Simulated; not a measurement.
**Sm3H: from a guess to a relaxed structure**

Where does this trial cell of Sm3H go when cell and atoms are let free?

Method: DFT PBE, scalar-relativistic, plane waves, PAW; 4f electrons in the core of a trivalent norm-conserving potential.

**1. The system as given**

Symmetry: Pm-3n, No. 223, cubic system. The conventional cell has a = 5.822 Å, b = 5.822 Å, c = 5.822 Å, α = 90.00°, β = 90.00°, γ = 90.00°. Sm (site symmetry -4m2) has 2 Sm at 2.91 Å and 4 H at 3.25 Å in its first shell of neighbours. Around H (site symmetry m-3) lie 12 Sm at 3.25 Å.

Coordinates:

```xyz
8
Lattice="5.8217 0.0000 0.0000 0.0000 5.8217 0.0000 0.0000 0.0000 5.8217" Properties=species:S:1:pos:R:3 pbc="T T T"
Sm    1.4554    0.0000    2.9109
Sm    4.3663    0.0000    2.9109
Sm    0.0000    2.9109    1.4554
Sm    0.0000    2.9109    4.3663
Sm    2.9109    4.3663    0.0000
Sm    2.9109    1.4554    0.0000
H     0.0000    0.0000    0.0000
H     2.9109    2.9109    2.9109
```

A structure generator made this guess: species swapped into a database cell of Nb3Os (Pm-3n, No. 223), with Sm on the Nb sites and H on the Os sites. Its size is a rough estimate.

**2. A first look at the guess**

Contents of input.yaml:

```yaml
crystal:
  lattice:
    - [5.82170359, 0.0, 0.0]
    - [0.0, 5.82170359, 0.0]
    - [0.0, 0.0, 5.82170359]
  atoms:
    - { symbol: Sm, position: [0.25, 0.0, 0.5] }
    - { symbol: Sm, position: [0.75, 0.0, 0.5] }
    - { symbol: Sm, position: [0.0, 0.5, 0.25] }
    - { symbol: Sm, position: [0.0, 0.5, 0.75] }
    - { symbol: Sm, position: [0.5, 0.75, 0.0] }
    - { symbol: Sm, position: [0.5, 0.25, 0.0] }
    - { symbol: H, position: [0.0, 0.0, 0.0] }
    - { symbol: H, position: [0.5, 0.5, 0.5] }
basis:
  ecutwfc: 690
kpoints:
  mp_grid: { grid: [4, 4, 4] }
hamiltonian:
  xc: pbe
  pseudopotentials:
    kind: paw
    paw: { Sm: "pseudopotentials/pbe/nc/lanthanide_3plus/Sm.nc.paw" }
scf:
  occupations: { method: gaussian, width: 0.1 }
  lower_state_search: "off"
output:
  forces: true
  stress: true
  eigenvalues: true
```

On the command line:

```
$ dft run input.yaml --threads 1 --pin off --max-ram 2560MiB --backend cpu --events-out ev --progress --plain --runs-dir out
```

What it wrote, shortened:

```text
[...]
SCF converged after 8 iterations
Free energy (F): -6567.803957 eV
[...]
E sigma→0 (E₀):  -6567.782710 eV
Entropy (-TS):   -0.042494 eV (-5.312 meV/atom)
Fermi energy:    10.971841 eV
[...]
--- Forces (eV/Å), atoms counted from 1 ---
  atom   1  Sm     0.00000000    -0.00000000     0.00000000
  atom   2  Sm     0.00000000     0.00000000     0.00000000
  atom   3  Sm     0.00000000    -0.00000000     0.00000000
  atom   4  Sm     0.00000000     0.00000000     0.00000000
  atom   5  Sm     0.00000000     0.00000000    -0.00000000
  atom   6  Sm    -0.00000000    -0.00000000     0.00000000
  atom   7  H      0.00000000     0.00000000    -0.00000000
  atom   8  H      0.00000000    -0.00000000    -0.00000000
[...]
--- Stress (GPa, compression-positive) ---
        4.754707      -0.000000       0.000000
       -0.000000       4.754707       0.000000
        0.000000       0.000000       4.754707
  P = ⅓ Tr σ = 4.7547 GPa (47.547 kbar)
--- Band table (eV; the first three rows and the last of 10) ---
[...]
```

Run time: 12 s. Hardware: 1 thread of Arm Neoverse V1, shared host; peak memory 0.48 GiB.

The probe gives pressure 4.8 GPa, largest force 0.00 eV/Å, gap on this mesh none (metal). A cheap, loose relaxation comes first.

**3. Rough relaxation on the coarse mesh**

input.yaml, as its differences from that of step 2:

```diff
@@ -30 +30,6 @@
   eigenvalues: true
+relax:
+  adjacent_minimum: "off"
+  f_tol: 0.04
+  max_steps: 70
+  cell: { stress_tol: 0.4 }
```

On the command line:

```
$ dft run input.yaml --threads 1 --pin off --max-ram 2560MiB --backend cpu --events-out ev --progress --plain --runs-dir out
```

What it wrote:

```text
Warning: RAYON_NUM_THREADS=1 ignored (pool sized by the plan → 1); use --threads N
Sm: read from a norm-conserving record beside PAW files; such a site has no one-centre terms, and under a hybrid no exact exchange with its core (scaled_semilocal), whatever hamiltonian.pseudopotentials.frozen_core_exchange says
Engine: dft, aarch64-unknown-linux-gnu
Pseudopotentials: kind: paw
Pseudopotential: Sm, nc, valence charge 11, recommended cutoff 680.284656 eV (normal), <dir>
Pseudopotential: H, paw, valence charge 1, recommended cutoff 420 eV (normal), H.paw
Functional definition: PBE
  parameter kappa = 0.804
  parameter beta = 0.06672455060314922
  exchange = pbe_x(kappa = kappa, mu = beta*pi^2/3)
  correlation = pbe_c(beta = beta)
Crystal: 8 atoms, lattice volume = 197.311 Å³
Basis set: ecut = 690 eV, 8217 PW (Γ), exchange–correlation on 100×100×100 points (8 copies of the dense FFT grid, shifted against one another)
Bands: 42, of which v1, the nominal top of the filled ones, is band 34 counted from 1 (33 counted from 0)
Symmetry: 48 space group operations
Space group: Pm-3n (ITA 223), of the structure as read, at distance tolerance 5.8e-5 Å
k-points: 10 of 64
Non-local potential: Sm, projectors of the file, l = 0: 2, l = 1: 2, l = 2: 2, l = 3: 1
Non-local potential: H, projectors of the file, l = 0: 2, l = 1: 1
PAW form: soft (Blöchl's): semilocal exchange-correlation on the pseudo side does not see the compensation charge
PAW one-centre angular grid: H, 110 points (default); XC on 64 Gauss nodes
Initial density: superposition of atomic densities (chi_scale 0.1, normalization cell, long waves kept (reshape's long-wave potential 0.00 eV rms))
Initial wavefunctions: pseudopotential atomic-orbital guess
Functional: x = pbe(κ = 0.804, μ = 0.2195149727645171), c = pbe(β = 0.06672455060314922)
SCF iter   1: F=—  HF=-6568.934637 eV  |F-HF|=—  |Δ(HF+E_count)|=         —  Δρ=3.04e-2  dr2=3.65e0  ethr=3.10e-3  ⟨swp⟩=6.3  Hψ=1779  notcnv=0
preconditioner: auto → Kerker (q_TF=auto, 2.284 Å⁻¹)  [metal: Δε(μ)=0.065 eV  Ē_g=2.425 eV  σ=0.100 eV  W_gap=0.32  n_scr=32 (ndim 8)  ℏωp=11.8 eV  f_vac=0.000  D(μ)=8.53/eV (n_scr^D=80)]
SCF iter   2: F=—  HF=-6568.230768 eV  |F-HF|=—  |Δ(HF+E_count)|=   7.04e-1  Δρ=1.87e-2  dr2=1.49e0  ethr=3.10e-3  ⟨swp⟩=1.3  Hψ=508  notcnv=0
SCF iter   3: F=—  HF=-6567.803114 eV  |F-HF|=—  |Δ(HF+E_count)|=   4.28e-1  Δρ=3.97e-3  dr2=3.16e-2  ethr=2.19e-3  ⟨swp⟩=3.0  Hψ=701  notcnv=0  defer=5
SCF iter   4: F=—  HF=-6567.805216 eV  |F-HF|=—  |Δ(HF+E_count)|=   2.10e-3  Δρ=9.33e-4  dr2=4.21e-3  ethr=4.65e-5  ⟨swp⟩=2.6  Hψ=835  notcnv=0  defer=8
SCF iter   5: F=—  HF=-6567.804391 eV  |F-HF|=—  |Δ(HF+E_count)|=   8.25e-4  Δρ=2.28e-4  dr2=7.58e-5  ethr=6.19e-6  ⟨swp⟩=2.0  Hψ=634  notcnv=0  defer=8
SCF iter   6: F=—  HF=-6567.803957 eV  |F-HF|=—  |Δ(HF+E_count)|=   4.35e-4  Δρ=6.87e-5  dr2=1.03e-5  ethr=1.11e-7  ⟨swp⟩=2.9  Hψ=838  notcnv=0  defer=8
SCF iter   7: F=—  HF=-6567.803957 eV  |F-HF|=—  |Δ(HF+E_count)|=   3.24e-7  Δρ=1.12e-5  dr2=2.22e-7  ethr=1.52e-8  ⟨swp⟩=2.2  Hψ=662  notcnv=0  defer=8
SCF iter   8: F=-6567.803957 eV  HF=-6567.803957 eV  |F-HF|=1.15e-9  |Δ(HF+E_count)|=   7.89e-8  Δρ=4.28e-6  dr2=3.22e-8  ethr=1.47e-10  ⟨swp⟩=11.0  Hψ=2243  notcnv=0
SCF 1 converged in 8 iterations: F = -6567.803957 eV  dr2 = 3.22e-8
relax step   1: F+E_penalty+E_count = -6567.80395706 eV  Δ(F+E_penalty+E_count) = +0.000e0 eV  max|allowed force component| = 8.276e-18 eV/Å  Δτ_max = 0.0000 Å  P = +4.755 GPa  Ω = 197.311 Å³  (8 SCF iters, dr2 threshold 1.00e-7 eV, accepted)
Crystal: 8 atoms, lattice volume = 227.664 Å³
Basis set: ecut = 690 eV, 9435 PW (Γ), exchange–correlation on 100×100×100 points (8 copies of the dense FFT grid, shifted against one another)
Initial density: handed on by an earlier stage of this run
Initial wavefunctions: those handed on with the density
iter 1 solved again at ethr=2.76e-4 eV; its pass at ethr=3.10e-3 eV (dr2=1.88e-1 eV) is discarded
SCF iter   1: F=—  HF=-6568.219655 eV  |F-HF|=—  |Δ(HF+E_count)|=         —  Δρ=6.29e-3  dr2=1.92e-1  ethr=2.76e-4  ⟨swp⟩=2.0  Hψ=2616  notcnv=0
preconditioner: auto → Kerker (q_TF=auto, 2.231 Å⁻¹)  [metal: Δε(μ)=0.013 eV  Ē_g=2.274 eV  σ=0.100 eV  W_gap=0.07  n_scr=32 (ndim 8)  ℏωp=11.0 eV  f_vac=0.000  D(μ)=10.24/eV (n_scr^D=80)]
SCF iter   2: F=—  HF=-6568.184919 eV  |F-HF|=—  |Δ(HF+E_count)|=   3.47e-2  Δρ=3.58e-3  dr2=6.97e-2  ethr=2.76e-4  ⟨swp⟩=2.0  Hψ=438  notcnv=0
SCF iter   3: F=—  HF=-6568.168900 eV  |F-HF|=—  |Δ(HF+E_count)|=   1.60e-2  Δρ=9.81e-4  dr2=3.25e-3  ethr=1.02e-4  ⟨swp⟩=2.2  Hψ=661  notcnv=0
SCF iter   4: F=—  HF=-6568.168755 eV  |F-HF|=—  |Δ(HF+E_count)|=   1.45e-4  Δρ=1.83e-4  dr2=1.43e-4  ethr=4.78e-6  ⟨swp⟩=2.0  Hψ=725  notcnv=0
SCF iter   5: F=—  HF=-6568.168293 eV  |F-HF|=—  |Δ(HF+E_count)|=   4.62e-4  Δρ=4.11e-5  dr2=5.83e-6  ethr=2.10e-7  ⟨swp⟩=2.4  Hψ=732  notcnv=0
SCF iter   6: F=-6568.168293 eV  HF=-6568.168293 eV  |F-HF|=2.83e-8  |Δ(HF+E_count)|=   2.50e-7  Δρ=8.11e-6  dr2=2.58e-7  ethr=1.18e-9  ⟨swp⟩=12.0  Hψ=2548  notcnv=0
SCF 2 converged in 6 iterations: F = -6568.168293 eV  dr2 = 2.58e-7
relax step   2: F+E_penalty+E_count = -6568.16829316 eV  Δ(F+E_penalty+E_count) = -3.643e-1 eV  max|allowed force component| = 5.737e-17 eV/Å  Δτ_max = 0.0000 Å  P = -0.453 GPa  Ω = 227.664 Å³  energy of the carried Pulay correction = -5.112e-4 eV  (6 SCF iters, dr2 threshold 8.00e-7 eV, accepted)
Crystal: 8 atoms, lattice volume = 224.658 Å³
Basis set: ecut = 690 eV, 9171 PW (Γ), exchange–correlation on 100×100×100 points (8 copies of the dense FFT grid, shifted against one another)
iter 1 solved again at ethr=2.23e-6 eV; its pass at ethr=3.10e-3 eV (dr2=1.52e-3 eV) is discarded
SCF iter   1: F=—  HF=-6568.174020 eV  |F-HF|=—  |Δ(HF+E_count)|=         —  Δρ=5.62e-4  dr2=1.61e-3  ethr=2.23e-6  ⟨swp⟩=3.1  Hψ=2429  notcnv=0
preconditioner: auto → Kerker (q_TF=auto, 2.236 Å⁻¹)  [metal: Δε(μ)=0.040 eV  Ē_g=2.264 eV  σ=0.100 eV  W_gap=0.22  n_scr=32 (ndim 8)  ℏωp=11.1 eV  f_vac=0.000  D(μ)=9.75/eV (n_scr^D=80)]
SCF iter   2: F=—  HF=-6568.173722 eV  |F-HF|=—  |Δ(HF+E_count)|=   2.97e-4  Δρ=3.18e-4  dr2=5.83e-4  ethr=2.23e-6  ⟨swp⟩=2.0  Hψ=438  notcnv=0
SCF iter   3: F=—  HF=-6568.173586 eV  |F-HF|=—  |Δ(HF+E_count)|=   1.37e-4  Δρ=8.90e-5  dr2=2.62e-5  ethr=8.57e-7  ⟨swp⟩=2.1  Hψ=544  notcnv=0
SCF iter   4: F=—  HF=-6568.173089 eV  |F-HF|=—  |Δ(HF+E_count)|=   4.96e-4  Δρ=1.51e-5  dr2=8.37e-7  ethr=3.85e-8  ⟨swp⟩=2.1  Hψ=679  notcnv=0
SCF iter   5: F=-6568.173090 eV  HF=-6568.173090 eV  |F-HF|=1.90e-9  |Δ(HF+E_count)|=   2.58e-7  Δρ=3.36e-6  dr2=3.33e-8  ethr=7.55e-10  ⟨swp⟩=8.5  Hψ=2227  notcnv=0
SCF 3 converged in 5 iterations: F = -6568.173090 eV  dr2 = 3.33e-8
relax step   3: F+E_penalty+E_count = -6568.17308969 eV  Δ(F+E_penalty+E_count) = -4.797e-3 eV  max|allowed force component| = 1.944e-17 eV/Å  Δτ_max = 0.0000 Å  P = -0.049 GPa  Ω = 224.658 Å³  energy of the carried Pulay correction = -4.639e-4 eV  (5 SCF iters, dr2 threshold 5.14e-7 eV, accepted)
Basis set: ecut = 690 eV, 9171 PW (Γ), exchange–correlation on 108×108×108 points (8 copies of the dense FFT grid, shifted against one another)
Initial wavefunctions: pseudopotential atomic-orbital guess (no wavefunctions were taken with the density)
iter 1 solved again at ethr=4.35e-7 eV; its pass at ethr=3.10e-3 eV (dr2=2.96e-4 eV) is discarded
SCF iter   1: F=—  HF=-6568.176843 eV  |F-HF|=—  |Δ(HF+E_count)|=         —  Δρ=1.30e-4  dr2=2.45e-6  ethr=4.35e-7  ⟨swp⟩=4.2  Hψ=3345  notcnv=0
preconditioner: auto → Kerker (q_TF=auto, 2.236 Å⁻¹)  [metal: Δε(μ)=0.036 eV  Ē_g=2.266 eV  σ=0.100 eV  W_gap=0.20  n_scr=32 (ndim 8)  ℏωp=11.1 eV  f_vac=0.000  D(μ)=9.76/eV (n_scr^D=80)]
SCF iter   2: F=—  HF=-6568.177132 eV  |F-HF|=—  |Δ(HF+E_count)|=   2.89e-4  Δρ=6.75e-5  dr2=6.63e-7  ethr=3.60e-9  ⟨swp⟩=2.8  Hψ=875  notcnv=0
SCF iter   3: F=-6568.177138 eV  HF=-6568.177138 eV  |F-HF|=8.62e-10  |Δ(HF+E_count)|=   5.78e-6  Δρ=1.97e-6  dr2=3.61e-9  ethr=7.53e-12  ⟨swp⟩=7.9  Hψ=2639  notcnv=0
SCF 4 converged in 3 iterations: F = -6568.177138 eV  dr2 = 3.61e-9
relax step   4: F+E_penalty+E_count = -6568.17713784 eV  Δ(F+E_penalty+E_count) = -4.048e-3 eV  max|allowed force component| = 1.959e-17 eV/Å  Δτ_max = 0.0000 Å  P = +0.009 GPa  Ω = 224.658 Å³  stress off target by 9.31e-3 GPa  SCF on the basis re-selected at this cell (its energy is not comparable with the rows above)  (3 SCF iters)
basis re-selected at this cell: Δ(F+E_penalty+E_count) = -4.048e-3 eV, ΔP = +0.059 GPa vs the last step (what re-selecting the basis moved, of the pressure what is left beyond the Pulay correction that the steps carried, after the strain that the cell walked since its last selection, with what the two solves' SCF thresholds leave and, on support functions, any second-order correction that the steps lacked; it is no measure of the basis error at this ecutwfc). The dense FFT grid was sized anew with the basis: this SCF ran on 54×54×54 points, the steps before it on 50×50×50, so part of this shift can come from that change (see relax.cell in the input reference). This SCF's stress stands 9.31e-3 GPa from its target on what of the cell is left free (relax.cell.stress_tol is 4.00e-1 GPa) and its largest allowed force component is 1.96e-17 eV/Å (relax.f_tol is 4.00e-2 eV/Å): within both
SCF converged after 3 iterations
Free energy (F): -6568.177138 eV
Harris-Foulkes:  -6568.177138 eV  (|F-HF|=8.62e-10)
Internal energy: -6568.128317 eV  (E = F + TS)
E sigma→0 (E₀):  -6568.152728 eV
Entropy (-TS):   -0.048821 eV (-6.103 meV/atom)
Fermi energy:    9.415249 eV
--- Per-component energies (eV) ---
  E_band       = -625.934519
  E_kinetic    = 1585.874788
  E_local      = -3212.971843  (includes V_loc(G=0)·N_el)
  E_nonlocal   = 199.701023
  E_hartree    = 971.616360
  E_xc         = -1645.085933
  E_vxc        = -1140.904139  (∫ρ·V_xc dr)
  E_paw        = -0.703218  (= ΣΔE_a)
  E_vpaw       = -0.867776  (= ΣTr[D̂ρ^β])
  E_aug_tail   = 0.000008  (compensation charges beyond the density's cutoff)
  E_ewald      = -4466.559503
  E_smearing   = -0.048821  (= −TS)
  E_closure    = -0.000000  (closes the sum)
  Σ components = -6568.177138   (vs F -6568.177138, Δ=0.00e0)
--- Forces (eV/Å), atoms counted from 1 ---
  atom   1  Sm     0.00000000    -0.00000000     0.00000000
  atom   2  Sm     0.00000000    -0.00000000    -0.00000000
  atom   3  Sm     0.00000000    -0.00000000     0.00000000
  atom   4  Sm    -0.00000000     0.00000000    -0.00000000
  atom   5  Sm     0.00000000    -0.00000000    -0.00000000
  atom   6  Sm    -0.00000000     0.00000000     0.00000000
  atom   7  H     -0.00000000    -0.00000000     0.00000000
  atom   8  H     -0.00000000     0.00000000     0.00000000
  max |Σ_I F_I| component: 7.66e-18 eV/Å
--- Stress (GPa, compression-positive) ---
        0.009307       0.000000      -0.000000
        0.000000       0.009307      -0.000000
       -0.000000      -0.000000       0.009307
  P = ⅓ Tr σ = 0.0093 GPa (0.093 kbar)
--- Band table (eV; the first three rows and the last of 10) ---
  k-point 0: bands = ["-31.8876", "-31.8216", "-31.8216", "-31.6183", "-31.6183", "-31.6183", "-12.2430", "-12.2430", "-12.0567", "-11.5233", "-11.5233", "-11.5233", "-11.0977", "-11.0977", "-11.0977", "-11.0600", "-11.0600", "-11.0600", "-10.9594", "-10.9594", "-10.9594", "-10.2332", "-10.2332", "-10.2332", "4.4754", "5.8830", "8.0265", "8.0265", "8.0265", "8.0781", "8.0781", "8.4034", "9.2208", "9.2208", "9.2208", "9.3648", "9.9228", "9.9228", "9.9228", "9.9490", "10.1517", "10.1517"]
  k-point 1: bands = ["-31.8728", "-31.8289", "-31.7978", "-31.6513", "-31.6183", "-31.6183", "-12.2329", "-12.1765", "-11.9012", "-11.5172", "-11.5172", "-11.4451", "-11.1478", "-11.1478", "-11.1226", "-11.0778", "-10.9970", "-10.9970", "-10.9800", "-10.9788", "-10.9788", "-10.5580", "-10.2340", "-10.2340", "4.7916", "5.7751", "7.6827", "7.7436", "8.2092", "8.2092", "8.5687", "8.8909", "9.1392", "9.2129", "9.2129", "9.4272", "9.5245", "9.5532", "9.5532", "10.1039", "10.3435", "10.7519"]
  k-point 2: bands = ["-31.8480", "-31.8480", "-31.7283", "-31.7283", "-31.6183", "-31.6183", "-12.2034", "-12.2034", "-11.5121", "-11.5121", "-11.2940", "-11.2940", "-11.2585", "-11.2585", "-11.1632", "-11.1632", "-11.0292", "-11.0292", "-11.0114", "-11.0114", "-10.9546", "-10.9546", "-10.2348", "-10.2348", "5.4444", "5.4444", "7.2577", "7.2577", "8.5067", "8.5067", "8.8126", "8.8126", "9.0973", "9.0973", "9.6049", "9.6049", "9.8714", "9.8714", "10.0288", "10.0288", "10.6586", "10.6586"]
  k-point 9: bands = ["-31.7327", "-31.7327", "-31.7327", "-31.7327", "-31.7327", "-31.7327", "-11.4322", "-11.4322", "-11.3729", "-11.3729", "-11.3729", "-11.3729", "-11.3729", "-11.3729", "-11.0735", "-11.0735", "-11.0735", "-11.0735", "-11.0735", "-11.0735", "-11.0231", "-11.0231", "-11.0231", "-11.0231", "6.0419", "6.0419", "8.3817", "8.3817", "8.3817", "8.3817", "8.3817", "8.3817", "9.6038", "9.6038", "9.6038", "9.6038", "9.6038", "9.6038", "10.9253", "10.9253", "10.9253", "10.9253"]
--- Relaxed structure (3 steps of the walk, 3 accepted, 1 SCFs on fresh bases) ---
  F+E_penalty+E_count = -6568.17713784 eV   max|allowed force component| = 1.959e-17 eV/Å   (the final SCF, on the basis selected at the relaxed cell)
  cell:  # Å, volume = 224.6580 Å³
    - [6.079119186031568, -7.703719777548943e-34, 2.5679065925163146e-33]
    - [-7.703719777548943e-34, 6.079119186031568, 1.2839532962581572e-34]
    - [3.0814879110195774e-33, 1.2839532962581572e-34, 6.079119186031568]
  atoms:
    - { symbol: Sm, position: [0.25, -6.405309869045593e-34, 0.5] }
    - { symbol: Sm, position: [0.7500000000000001, -1.8841173750642511e-34, 0.5] }
    - { symbol: Sm, position: [9.99348950651363e-35, 0.5, 0.25] }
    - { symbol: Sm, position: [2.1709994445184784e-34, 0.5, 0.7500000000000001] }
    - { symbol: Sm, position: [0.5, 0.7500000000000001, -8.399700231767951e-36] }
    - { symbol: Sm, position: [0.5, 0.25, -9.433509491062444e-36] }
    - { symbol: H, position: [-1.6196345062280716e-35, 1.809166203765388e-36, -3.919860108158365e-36] }
    - { symbol: H, position: [0.5, 0.5, 0.5] }
```

Wall time 53 s (1 thread of Arm Neoverse V1, shared host); peak memory 0.54 GiB.

The steps of the relaxation:

```
step  energy from step 1 (eV/cell)  largest force component (eV/Å)  pressure (GPa)  volume (Å³)
   1                        0.0000                          0.0000            4.75       197.31
   2                       -0.3643                          0.0000           -0.45       227.66
   3                       -0.3691                          0.0000           -0.05       224.66
   4                       -0.3732                          0.0000            0.01       224.66
```

Step 1 is the start. Step 4 repeats the geometry before it on a plane-wave basis chosen anew for that cell, so its energy need not be comparable with the rows above.

|  | before | after | change |
| --- | --- | --- | --- |
| a (Å) | 5.822 | 6.079 | +4.4 % |
| b (Å) | 5.822 | 6.079 | +4.4 % |
| c (Å) | 5.822 | 6.079 | +4.4 % |
| volume (Å³/atom) | 24.66 | 28.08 | +13.9 % |
| shortest distance (Å) | 2.911 | 3.040 | +4.4 % |
| space group (0.01 Å) | Pm-3n | Pm-3n | same |


Forces and stress were held to the start's 48 operations: a distortion of lower symmetry was not tested.

(Continued in part 2 of 2.)
